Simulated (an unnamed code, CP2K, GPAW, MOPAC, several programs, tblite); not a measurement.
# What cheap methods get right for SrO, part 2 of 2

SrO is computed with 10 methods, from the cheapest up to r2SCAN.

Several programs; a static lattice, no spin polarisation. Earlier steps stand in the parts before.

### 6 PBE/DZVP (small basis, CP2K 2026.2)

A small atomic basis brings errors of its own in gap and pressure, and the grid adds noise to the pressure.

Input file run.inp:

```
&GLOBAL
 PROJECT run
 RUN_TYPE ENERGY_FORCE
 PRINT_LEVEL LOW
&END GLOBAL
&FORCE_EVAL
 METHOD QS
 STRESS_TENSOR ANALYTICAL
 &DFT
  BASIS_SET_FILE_NAME BASIS_MOLOPT
  POTENTIAL_FILE_NAME GTH_POTENTIALS
  &QS
   EXTRAPOLATION USE_GUESS
  &END QS
  &MGRID
   CUTOFF 500
   REL_CUTOFF 50
  &END MGRID
  &XC
   &XC_FUNCTIONAL PBE
   &END XC_FUNCTIONAL
  &END XC
  &KPOINTS
   SCHEME MONKHORST-PACK 5 5 5
   SYMMETRY F
   FULL_GRID F
  &END KPOINTS
  &SCF
   ADDED_MOS 10
   EPS_SCF 1e-6
   MAX_SCF 80
   &DIAGONALIZATION
   &END DIAGONALIZATION
   &MIXING
    METHOD BROYDEN_MIXING
    ALPHA 0.3
   &END MIXING
   &SMEAR
    METHOD FERMI_DIRAC
    ELECTRONIC_TEMPERATURE [K] 232
   &END SMEAR
   &PRINT
    &ITERATION_INFO
    &END ITERATION_INFO
   &END PRINT
  &END SCF
  &PRINT
   &BAND_STRUCTURE
    FILE_NAME bands.bs
    ADDED_MOS 6
    &KPOINT_SET
     UNITS B_VECTOR
     SPECIAL_POINT 0.00000000 0.00000000 0.00000000
     NPOINTS 0
    &END KPOINT_SET
    &KPOINT_SET
     UNITS B_VECTOR
     SPECIAL_POINT 0.50000000 0.00000000 0.00000000
     NPOINTS 0
    &END KPOINT_SET
    &KPOINT_SET
     UNITS B_VECTOR
     SPECIAL_POINT 0.33333333 0.33333333 0.00000000
     NPOINTS 0
    &END KPOINT_SET
    &KPOINT_SET
     UNITS B_VECTOR
     SPECIAL_POINT 0.00000000 0.00000000 0.50000000
     NPOINTS 0
    &END KPOINT_SET
    &KPOINT_SET
     UNITS B_VECTOR
     SPECIAL_POINT 0.50000000 0.00000000 0.50000000
     NPOINTS 0
    &END KPOINT_SET
    &KPOINT_SET
     UNITS B_VECTOR
     SPECIAL_POINT 0.33333333 0.33333333 0.50000000
     NPOINTS 0
    &END KPOINT_SET
    &KPOINT_SET
     UNITS B_VECTOR
     SPECIAL_POINT 0.00000000 0.50000000 0.00000000
     NPOINTS 0
    &END KPOINT_SET
    &KPOINT_SET
     UNITS B_VECTOR
     SPECIAL_POINT 0.25000000 0.00000000 0.00000000
     NPOINTS 0
    &END KPOINT_SET
    &KPOINT_SET
     UNITS B_VECTOR
     SPECIAL_POINT 0.00000000 0.25000000 0.00000000
     NPOINTS 0
    &END KPOINT_SET
    &KPOINT_SET
     UNITS B_VECTOR
     SPECIAL_POINT 0.00000000 0.00000000 0.25000000
     NPOINTS 0
    &END KPOINT_SET
    &KPOINT_SET
     UNITS B_VECTOR
     SPECIAL_POINT 0.25000000 0.25000000 0.00000000
     NPOINTS 0
    &END KPOINT_SET
    &KPOINT_SET
     UNITS B_VECTOR
     SPECIAL_POINT 0.25000000 0.00000000 0.25000000
     NPOINTS 0
    &END KPOINT_SET
    &KPOINT_SET
     UNITS B_VECTOR
     SPECIAL_POINT 0.00000000 0.25000000 0.25000000
     NPOINTS 0
    &END KPOINT_SET
    &KPOINT_SET
     UNITS B_VECTOR
     SPECIAL_POINT 0.25000000 0.25000000 0.25000000
     NPOINTS 0
    &END KPOINT_SET
   &END BAND_STRUCTURE
  &END PRINT
 &END DFT
 &SUBSYS
  &CELL
   A 3.54712774 0.00000000 0.00000000
   B -1.77356387 3.07190274 0.00000000
   C 0.00000000 0.00000000 6.20834205
  &END CELL
  &COORD
   SCALED
   Sr 0.33333333 0.66666667 0.25000000
   Sr 0.66666667 0.33333333 0.75000000
   O -0.00000000 0.00000000 0.00000000
   O 0.00000000 -0.00000000 0.50000000
  &END COORD
  &KIND Sr
   BASIS_SET DZVP-MOLOPT-SR-GTH
   POTENTIAL GTH-PBE
  &END KIND
  &KIND O
   BASIS_SET DZVP-MOLOPT-SR-GTH
   POTENTIAL GTH-PBE
  &END KIND
 &END SUBSYS
 &PRINT
  &STRESS_TENSOR
  &END STRESS_TENSOR
  &FORCES
  &END FORCES
 &END PRINT
&END FORCE_EVAL
```

Run with:

```
> cp2k.psmp -i run.inp
```

Output, shortened:

```text
[...]
 CP2K| version string:                                       CP2K version 2026.2
[...]
                             - Atoms:                                          4
[...]
                             - Spherical basis functions:                     54
[...]
 Number of electrons:                                                         32
[...]
     1 NoMix/Diag. 0.30E+00     1.91782898       -94.2331602001 -9.42E+01
[...]
    12 Broy./Diag. 0.30E+00     0.00000006       -93.7552417996 -3.63E-06
  *** SCF run converged in    12 steps ***
[...]
  Overlap energy of the core charge distribution:               0.00000000000000
  Self energy of the core charge distribution:               -200.59191073044698
  Core Hamiltonian energy:                                     49.68926330765666
  Hartree energy:                                              73.14923910139149
  Exchange-correlation energy:                                -16.00183347822320
  Electronic entropic energy:                                  -0.00000000000000
  Fermi energy:                                                 0.32411268109419
  Total energy:                                               -93.75524179962204
  Total energy (extrapolated to T->0):                        -93.75524179962204
[...]
 ENERGY| Total FORCE_EVAL ( QS ) energy [hartree]            -93.755239248339336
 FORCES| Atomic forces [hartree/bohr]
 FORCES|   Atom     x               y               z               |f|
 FORCES|      1  3.27880444E-09  5.76724435E-08  2.15311634E-07   2.22925909E-07
 FORCES|      2 -3.27897291E-09  6.10952350E-08 -2.80450304E-07   2.87046603E-07
 FORCES|      3 -6.70548178E-12 -1.39600793E-08 -2.82365440E-08   3.14989885E-08
 FORCES|      4  2.68204965E-12 -1.03858549E-07  9.56268224E-08   1.41177503E-07
 FORCES| Sum    -4.19190222E-12  9.49049854E-10  2.25160785E-09
 FORCES| Total atomic force                                       2.44345065E-09
[...]
```

Gap 3.03 eV; pressure 3.0 GPa.

Further single points at scaled volumes (the reference cell, shape and fractional coordinates held; logs not shown):

| volume (Å³/atom) | energy (meV/atom, from the lowest) |
| --- | --- |
| 14.88 | 128.7 |
| 15.90 | 41.1 |
| 16.91 | 2.0 |
| 17.93 | 0.0 |
| 18.94 | 24.0 |

A third-order Birch-Murnaghan fit gives V₀ = 17.49 Å³ an atom and B₀ = 82 GPa, with shape and fractional coordinates held.

### 7 PBE/SZV (small basis, CP2K 2026.2)

Input file run.inp:

```
&GLOBAL
 PROJECT run
 RUN_TYPE ENERGY_FORCE
 PRINT_LEVEL LOW
&END GLOBAL
&FORCE_EVAL
 METHOD QS
 STRESS_TENSOR ANALYTICAL
 &DFT
  BASIS_SET_FILE_NAME BASIS_MOLOPT
  POTENTIAL_FILE_NAME GTH_POTENTIALS
  &QS
   EXTRAPOLATION USE_GUESS
  &END QS
  &MGRID
   CUTOFF 500
   REL_CUTOFF 50
  &END MGRID
  &XC
   &XC_FUNCTIONAL PBE
   &END XC_FUNCTIONAL
  &END XC
  &KPOINTS
   SCHEME MONKHORST-PACK 5 5 5
   SYMMETRY F
   FULL_GRID F
  &END KPOINTS
  &SCF
   ADDED_MOS 10
   EPS_SCF 1e-6
   MAX_SCF 80
   &DIAGONALIZATION
   &END DIAGONALIZATION
   &MIXING
    METHOD BROYDEN_MIXING
    ALPHA 0.3
   &END MIXING
   &SMEAR
    METHOD FERMI_DIRAC
    ELECTRONIC_TEMPERATURE [K] 232
   &END SMEAR
   &PRINT
    &ITERATION_INFO
    &END ITERATION_INFO
   &END PRINT
  &END SCF
  &PRINT
   &BAND_STRUCTURE
    FILE_NAME bands.bs
    ADDED_MOS 6
    &KPOINT_SET
     UNITS B_VECTOR
     SPECIAL_POINT 0.00000000 0.00000000 0.00000000
     NPOINTS 0
    &END KPOINT_SET
    &KPOINT_SET
     UNITS B_VECTOR
     SPECIAL_POINT 0.50000000 0.00000000 0.00000000
     NPOINTS 0
    &END KPOINT_SET
    &KPOINT_SET
     UNITS B_VECTOR
     SPECIAL_POINT 0.33333333 0.33333333 0.00000000
     NPOINTS 0
    &END KPOINT_SET
    &KPOINT_SET
     UNITS B_VECTOR
     SPECIAL_POINT 0.00000000 0.00000000 0.50000000
     NPOINTS 0
    &END KPOINT_SET
    &KPOINT_SET
     UNITS B_VECTOR
     SPECIAL_POINT 0.50000000 0.00000000 0.50000000
     NPOINTS 0
    &END KPOINT_SET
    &KPOINT_SET
     UNITS B_VECTOR
     SPECIAL_POINT 0.33333333 0.33333333 0.50000000
     NPOINTS 0
    &END KPOINT_SET
    &KPOINT_SET
     UNITS B_VECTOR
     SPECIAL_POINT 0.00000000 0.50000000 0.00000000
     NPOINTS 0
    &END KPOINT_SET
    &KPOINT_SET
     UNITS B_VECTOR
     SPECIAL_POINT 0.25000000 0.00000000 0.00000000
     NPOINTS 0
    &END KPOINT_SET
    &KPOINT_SET
     UNITS B_VECTOR
     SPECIAL_POINT 0.00000000 0.25000000 0.00000000
     NPOINTS 0
    &END KPOINT_SET
    &KPOINT_SET
     UNITS B_VECTOR
     SPECIAL_POINT 0.00000000 0.00000000 0.25000000
     NPOINTS 0
    &END KPOINT_SET
    &KPOINT_SET
     UNITS B_VECTOR
     SPECIAL_POINT 0.25000000 0.25000000 0.00000000
     NPOINTS 0
    &END KPOINT_SET
    &KPOINT_SET
     UNITS B_VECTOR
     SPECIAL_POINT 0.25000000 0.00000000 0.25000000
     NPOINTS 0
    &END KPOINT_SET
    &KPOINT_SET
     UNITS B_VECTOR
     SPECIAL_POINT 0.00000000 0.25000000 0.25000000
     NPOINTS 0
    &END KPOINT_SET
    &KPOINT_SET
     UNITS B_VECTOR
     SPECIAL_POINT 0.25000000 0.25000000 0.25000000
     NPOINTS 0
    &END KPOINT_SET
   &END BAND_STRUCTURE
  &END PRINT
 &END DFT
 &SUBSYS
  &CELL
   A 3.54712774 0.00000000 0.00000000
   B -1.77356387 3.07190274 0.00000000
   C 0.00000000 0.00000000 6.20834205
  &END CELL
  &COORD
   SCALED
   Sr 0.33333333 0.66666667 0.25000000
   Sr 0.66666667 0.33333333 0.75000000
   O -0.00000000 0.00000000 0.00000000
   O 0.00000000 -0.00000000 0.50000000
  &END COORD
  &KIND Sr
   BASIS_SET SZV-MOLOPT-SR-GTH
   POTENTIAL GTH-PBE
  &END KIND
  &KIND O
   BASIS_SET SZV-MOLOPT-SR-GTH
   POTENTIAL GTH-PBE
  &END KIND
 &END SUBSYS
 &PRINT
  &STRESS_TENSOR
  &END STRESS_TENSOR
  &FORCES
  &END FORCES
 &END PRINT
&END FORCE_EVAL
```

Run with:

```
> cp2k.psmp -i run.inp
```

Output, shortened:

```text
[...]
 CP2K| version string:                                       CP2K version 2026.2
[...]
                             - Atoms:                                          4
[...]
                             - Spherical basis functions:                     18
[...]
 Number of electrons:                                                         32
[...]
     1 NoMix/Diag. 0.30E+00     1.90735482       -94.2003496577 -9.42E+01
[...]
    10 Broy./Diag. 0.30E+00     0.00000065       -93.2191882319  3.63E-05
  *** SCF run converged in    10 steps ***
[...]
  Overlap energy of the core charge distribution:               0.00000000000000
  Self energy of the core charge distribution:               -200.59191073044698
  Core Hamiltonian energy:                                     53.56855478261241
  Hartree energy:                                              70.35394462062658
  Exchange-correlation energy:                                -16.54975247478992
  Electronic entropic energy:                                  -0.00002442977668
  Fermi energy:                                                 0.46121632543014
  Total energy:                                               -93.21918823185442
  Total energy (extrapolated to T->0):                        -93.21917601696607
[...]
 ENERGY| Total FORCE_EVAL ( QS ) energy [hartree]            -93.219193792043782
 FORCES| Atomic forces [hartree/bohr]
 FORCES|   Atom     x               y               z               |f|
 FORCES|      1  9.42893190E-08 -1.02525478E-07  3.42616952E-07   3.69849057E-07
 FORCES|      2 -9.42893405E-08  1.02467832E-07 -4.30894831E-07   4.52836054E-07
 FORCES|      3 -1.38743006E-12  1.78985702E-08  5.08181644E-08   5.38780535E-08
 FORCES|      4  1.39063624E-12 -1.78407377E-08  3.80810986E-08   4.20530855E-08
 FORCES| Sum    -1.83466186E-14  1.86016891E-13  6.21384344E-10
 FORCES| Total atomic force                                       6.21384372E-10
[...]
```

Gap 0.09 eV; pressure 29.9 GPa.

Further single points at scaled volumes (the reference cell, shape and fractional coordinates held; logs not shown):

| volume (Å³/atom) | energy (meV/atom, from the lowest) |
| --- | --- |
| 14.88 | 801.6 |
| 15.90 | 499.3 |
| 16.91 | 276.0 |
| 17.93 | 115.0 |
| 18.94 | 0.0 |

The lowest point lies at the end of the range, so no fit is made.

### 8 r2SCAN (plane waves, the unnamed code)

Input file input.yaml:

```yaml
crystal:
  lattice:
    - [3.5471277436, 0.0, 0.0]
    - [-1.7735638718, 3.0719027365, 0.0]
    - [0.0, 0.0, 6.2083420503]
  atoms:
    - { symbol: Sr, position: [0.3333333333, 0.6666666667, 0.25] }
    - { symbol: Sr, position: [0.6666666667, 0.3333333333, 0.75] }
    - { symbol: O, position: [0.0, 0.0, 0.0] }
    - { symbol: O, position: [0.0, 0.0, 0.5] }
kpoints:
  mp_grid: { grid: [12, 12, 4] }
  band_path:
    path:
      - [0.0, 0.0, 0.0]
      - [0.5, 0.0, 0.0]
      - [0.3333333333, 0.3333333333, 0.0]
      - [0.0, 0.0, 0.5]
      - [0.5, 0.0, 0.5]
      - [0.3333333333, 0.3333333333, 0.5]
      - [0.0, 0.5, 0.0]
    npoints: 1
hamiltonian:
  xc: r2scan
scf:
  occupations: { method: fixed }
  n_extra_bands: 5
output:
  forces: true
  stress: true
  eigenvalues: true
```

Run with:

```
> dft run input.yaml --threads 2 --pin off --max-ram 2764MiB --backend cpu --events-out ev --progress --plain --runs-dir out
```

Output, shortened:

```text
Warning: RAYON_NUM_THREADS=2 ignored (pool sized by the plan → 2); use --threads N
scf.n_extra_bands = 5 over 16 filled bands (N_el = 32.0): the run solves 21 bands
[...]
Pseudopotentials: kind: paw
Pseudopotential: Sr, paw, valence charge 10, recommended cutoff 500 eV (meta_gga), Sr.paw
Pseudopotential: O, paw, valence charge 6, recommended cutoff 500 eV (meta_gga), O.paw
Functional definition: r2SCAN
[...]
Crystal: 4 atoms, lattice volume = 67.649 Å³
Basis set: ecut = 500 eV, 1727 PW (Γ), exchange–correlation on 108×108×192 points (64 copies of the dense FFT grid, shifted against one another)
Bands: 21, of which v1, the nominal top of the filled ones, is band 16 counted from 1 (15 counted from 0)
Symmetry: 24 space group operations
Space group: P63/mmc (ITA 194), of the structure as read, at distance tolerance 4.1e-5 Å
k-points: 57 of 576
[...]
NSCF: frozen V_eff on 7 k-points
SCF converged after 6 iterations
Free energy (F): -8253.747987 eV
[...]
E sigma→0 (E₀):  -8253.747987 eV
Fermi energy:    8.244380 eV
[...]
--- Forces (eV/Å), atoms counted from 1 ---
  atom   1  Sr    -0.00000000    -0.00000000     0.00000000
  atom   2  Sr     0.00000000     0.00000000     0.00000000
  atom   3  O      0.00000000    -0.00000000     0.00000000
  atom   4  O      0.00000000     0.00000000    -0.00000000
[...]
--- Stress (GPa, compression-positive) ---
        0.001025       0.000000       0.000000
        0.000000       0.001025       0.000000
        0.000000       0.000000       0.009435
  P = ⅓ Tr σ = 0.0038 GPa (0.038 kbar)
--- Band table (eV; the first three rows and the last of 57) ---
  k-point 0: bands = ["-25.7183", "-25.6057", "-9.6110", "-8.2565", "-6.7680", "-6.7680", "-6.7325", "-6.7185", "-6.7185", "-5.4513", "5.5670", "7.2177", "7.2177", "7.4457", "7.4457", "8.2444", "11.9316", "13.6979", "13.9720", "15.0484", "15.0484"]
[...]
```

Wall time 12 s (2 threads of Arm Neoverse N1, shared host); peak memory 0.51 GiB.

Gap 3.54 eV; pressure 0.0 GPa.

An earlier relaxation at this level, not shown, gives 16.91 Å³ an atom.

Further single points at scaled volumes (its own cell, shape and fractional coordinates held; logs not shown):

| volume (Å³/atom) | energy (meV/atom, from the lowest) |
| --- | --- |
| 15.90 | 19.2 |
| 16.40 | 4.6 |
| 16.91 | 0.0 |
| 17.42 | 4.1 |
| 17.93 | 15.5 |

A third-order Birch-Murnaghan fit gives V₀ = 16.91 Å³ an atom and B₀ = 91 GPa, with shape and fractional coordinates held.

### 9 PBE/single-zeta (GPAW): no result

Input file run.py:

```python
import json
from ase import Atoms
from gpaw import GPAW, PW, FermiDirac

atoms = Atoms(['Sr', 'Sr', 'O', 'O'],
              cell=[[3.547128, -0.0, 0.0], [-1.773564, 3.071903, 0.0], [0.0, 0.0, 6.208342]],
              scaled_positions=[[0.333333, 0.666667, 0.25], [0.666667, 0.333333, 0.75], [-0.0, 0.0, 0.0], [0.0, -0.0, 0.5]],
              pbc=True)
calc = GPAW(mode='lcao', basis='sz(dzp)', h=0.2, xc='PBE', kpts={'size': (6, 6, 4), 'gamma': True},
            occupations=FermiDirac(0.02), maxiter=100, legacy_gpaw=True, txt='gpaw.txt')
atoms.calc = calc
res = {'energy': atoms.get_potential_energy(force_consistent=True)}
res['electrons'] = calc.get_number_of_electrons()
res['k'] = calc.get_ibz_k_points().tolist()
res['levels'] = [calc.get_eigenvalues(kpt=i).tolist() for i in range(len(res['k']))]
points = [[0.0, 0.0, 0.0], [0.5, 0.0, 0.0], [0.333333, 0.333333, 0.0], [0.0, 0.0, 0.5], [0.5, 0.0, 0.5], [0.333333, 0.333333, 0.5], [0.0, 0.5, 0.0]]
bands = calc.fixed_density(kpts=points, symmetry='off', txt='bands.txt')
res['points'] = [bands.get_eigenvalues(kpt=i).tolist() for i in range(len(points))]
json.dump(res, open('results.json', 'w'))
print('free energy (eV):', round(res['energy'], 5))
```

Run with:

```
> python run.py
```

Output:

```text
[... start of the log left out ...]

Density initialized from atomic densities

            Sr

       O
         Sr

       O

Atomic positions and initial magnetic moments

Positions:
   0 Sr    -0.000002    2.047936    1.552086    ( 0.0000,  0.0000,  0.0000)
   1 Sr     1.773566    1.023967    4.656256    ( 0.0000,  0.0000,  0.0000)
   2 O      0.000000    0.000000    0.000000    ( 0.0000,  0.0000,  0.0000)
   3 O      0.000000    0.000000    3.104171    ( 0.0000,  0.0000,  0.0000)

Unit cell:
           periodic     x           y           z      points  spacing
  1. axis:    yes    3.547128   -0.000000    0.000000    16     0.1920
  2. axis:    yes   -1.773564    3.071903    0.000000    16     0.1920
  3. axis:    yes    0.000000    0.000000    6.208342    32     0.1940

  Lengths:   3.547128   3.547128   6.208342
  Angles:   90.000000  90.000000 120.000000

Effective grid spacing dv^(1/3) = 0.2021

iter:   1   -25.285200        c
iter:   2   -24.306440        c -0.99
iter:   3   -22.105558        c -1.05
```

The run met its time limit.

### 10 The ladder

Run the same way but not shown above: coarse PBE, GLLB-SC, PBE.

Gap and time are those of the single point on the reference cell; the volume comes from each method's relaxation, or else from its energy curve; the modulus is at fixed shape. Times are rough (shared host). GLLB-SC's gap includes its derivative discontinuity.

| method | kind | gap (eV) | volume (Å³/atom) | B₀ (GPa) | atoms computed | CPU time |
| --- | --- | --- | --- | --- | --- | --- |
| PM6 | semi-empirical | 2.95 | – | – | 72 | – |
| PM7 | semi-empirical | 7.18 | – | – | 72 | – |
| GFN1-xTB (tblite) | tight binding | – | – | – | 72 | – |
| GFN2-xTB (tblite) | tight binding | 0.25 | – | – | 72 | – |
| PBE/DZVP | small basis | 3.03 | 17.49 | 82 | 4 | – |
| PBE/SZV | small basis | 0.09 | – | – | 4 | – |
| coarse PBE | low cutoff and mesh | 3.03 | – | – | 4 | 1.8 s |
| GLLB-SC | model potential | 6.36 | – | – | 4 | – |
| PBE | plane waves | 3.10 | 17.29 | 81 | 4 | 9.2 s |
| r2SCAN | plane waves | 3.54 | 16.91 | 91 | 4 | 23 s |

### 11 Outcome

The summary covers parts 1 to 2.

| quantity | value |
| --- | --- |
| r2SCAN | gap 3.54 eV, 16.91 Å³/atom, B₀ 91 GPa |
| gap: nearest and farthest of the other methods | PBE/DZVP, coarse PBE (about 0.51 eV off); PM7 (+3.65 eV) |

In words: For the gap (full PBE left aside), PBE/DZVP, coarse PBE tie for nearest to r2SCAN; PM7 is farthest. A minimal basis or a coarse cutoff and mesh shifts results by its own error, so closeness to r2SCAN can be chance. Cluster runs see only the k-points that fold onto the zone centre, so their gaps can miss the band edges. GLLB-SC is compared with its derivative discontinuity added. GFN1-xTB (tblite) ended in an unphysical state and is left out of the comparison. No volume is given for PM6, PM7, GFN2-xTB (tblite), PBE/SZV, coarse PBE, which can hide a larger miss. r2SCAN is a yardstick, not the truth: it usually gives gaps below the measured ones.
